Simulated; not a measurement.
Relaxation of a periodic cell of 37 atoms, LiSi$_{12}$O$_{24}$ (host SiO2, host structure I-43m, interstitial Li), cell charge +1, to a largest force component of 0.03 eV/Å in at most 60 steps.

All numbers below come from an electronic-structure code, DFT PBE, scalar-relativistic, plane waves, PAW. Settings: PAW set soft_1, cutoff 420 eV, k mesh 1x1x1, gaussian smearing 0.02 eV, no spin polarisation.

```xyz
37
Lattice="8.9170 0.0000 0.0000 0.0000 8.9170 0.0000 0.0000 0.0000 8.9170" Properties=species:S:1:pos:R:3
Si 2.229 0.000 4.458
Si 0.000 2.229 4.458
Si 4.458 0.000 2.229
Si 4.458 2.229 0.000
Si 2.229 4.458 0.000
Si 0.000 4.458 2.229
O 7.605 1.312 4.597
O 4.320 1.312 1.312
O 7.605 4.597 1.312
O 1.312 7.605 4.597
O 4.597 7.605 1.312
O 1.312 4.320 1.312
O 1.312 1.312 4.320
O 4.597 1.312 7.605
O 1.312 4.597 7.605
O 3.146 3.146 8.779
O 8.779 3.146 3.146
O 3.146 8.779 3.146
Si 6.688 4.458 0.000
Si 4.458 6.688 0.000
Si 0.000 4.458 6.688
Si 0.000 6.688 4.458
Si 6.688 0.000 4.458
Si 4.458 0.000 6.688
O 3.146 5.771 0.138
O 8.779 5.771 5.771
O 3.146 0.138 5.771
O 5.771 3.146 0.138
O 0.138 3.146 5.771
O 5.771 8.779 5.771
O 5.771 5.771 8.779
O 0.138 5.771 3.146
O 5.771 0.138 3.146
O 7.605 7.605 4.320
O 4.320 7.605 7.605
O 7.605 4.320 7.605
Li 4.680 6.220 4.177
```

Q: Where does it end, and by what steps?

A: It converged. The force dipped under the threshold on the way, but the program's further checks kept it going. Limits of this set-up: coarse k mesh, charged cell in a uniform background, uncorrected. After 19 steps the energy has fallen by 2.004 eV; Li37 moved furthest, 2.73 Å. Joined: O9–Li37, O11–Li37, O34–Li37.

```json
{"step": "0", "energy less start (eV)": "0.0000", "largest force component (eV/Å)": "1.099", "accepted": "yes"}
{"step": "1", "energy less start (eV)": "-0.1397", "largest force component (eV/Å)": "0.982", "accepted": "yes"}
{"step": "2", "energy less start (eV)": "-0.3426", "largest force component (eV/Å)": "0.590", "accepted": "yes"}
{"step": "3", "energy less start (eV)": "-0.5193", "largest force component (eV/Å)": "0.434", "accepted": "yes"}
{"step": "4", "energy less start (eV)": "-0.6537", "largest force component (eV/Å)": "0.337", "accepted": "yes"}
{"step": "5", "energy less start (eV)": "-0.7729", "largest force component (eV/Å)": "0.277", "accepted": "yes"}
{"step": "6", "energy less start (eV)": "-0.9026", "largest force component (eV/Å)": "0.326", "accepted": "yes"}
{"step": "7", "energy less start (eV)": "-1.0406", "largest force component (eV/Å)": "0.419", "accepted": "yes"}
{"step": "8", "energy less start (eV)": "-1.1835", "largest force component (eV/Å)": "0.484", "accepted": "yes"}
{"step": "9", "energy less start (eV)": "-1.3276", "largest force component (eV/Å)": "0.480", "accepted": "yes"}
{"step": "10", "energy less start (eV)": "-1.4743", "largest force component (eV/Å)": "0.423", "accepted": "yes"}
{"step": "11", "energy less start (eV)": "-1.6059", "largest force component (eV/Å)": "0.338", "accepted": "yes"}
{"step": "12", "energy less start (eV)": "-1.7219", "largest force component (eV/Å)": "0.294", "accepted": "yes"}
{"step": "13", "energy less start (eV)": "-1.8227", "largest force component (eV/Å)": "0.241", "accepted": "yes"}
{"step": "14", "energy less start (eV)": "-1.9097", "largest force component (eV/Å)": "0.207", "accepted": "yes"}
{"step": "15", "energy less start (eV)": "-1.9747", "largest force component (eV/Å)": "0.101", "accepted": "yes"}
{"step": "16", "energy less start (eV)": "-1.9470", "largest force component (eV/Å)": "0.314", "accepted": "no"}
{"step": "17", "energy less start (eV)": "-2.0004", "largest force component (eV/Å)": "0.025", "accepted": "yes"}
{"step": "18", "energy less start (eV)": "-2.0028", "largest force component (eV/Å)": "0.053", "accepted": "yes"}
{"step": "19", "energy less start (eV)": "-2.0040", "largest force component (eV/Å)": "0.006", "accepted": "yes"}
```

```xyz
37
Lattice="8.9170 0.0000 0.0000 0.0000 8.9170 0.0000 0.0000 0.0000 8.9170" Properties=species:S:1:pos:R:3
Si 2.171 0.013 4.483
Si -0.028 2.213 4.483
Si 4.396 -0.049 2.285
Si 4.432 2.213 0.026
Si 2.171 4.475 0.026
Si -0.091 4.437 2.285
O 7.678 1.154 4.740
O 4.175 1.155 1.238
O 7.419 4.885 1.497
O 1.112 7.719 4.740
O 4.844 7.462 1.495
O 1.111 4.217 1.236
O 1.367 1.408 4.254
O 4.662 1.408 7.549
O 1.367 4.706 7.548
O 3.141 3.184 8.811
O 8.552 3.092 3.145
O 3.050 8.592 3.144
Si 6.631 4.438 0.090
Si 4.396 6.672 0.090
Si -0.028 4.475 6.744
Si -0.092 6.672 4.519
Si 6.631 -0.050 4.519
Si 4.433 0.013 6.744
O 3.051 5.812 0.365
O 8.550 5.812 5.864
O 3.142 0.143 5.774
O 5.771 3.092 0.363
O 0.104 3.183 5.774
O 5.771 8.592 5.865
O 5.672 5.713 8.687
O 0.229 5.713 3.244
O 5.671 0.271 3.245
O 7.420 7.462 4.071
O 4.175 7.719 7.803
O 7.679 4.217 7.804
Li 6.614 6.656 2.301
```

The run took 63 s on 2 threads of Arm Neoverse V1, with other jobs on the host, peak memory 0.62 GiB.
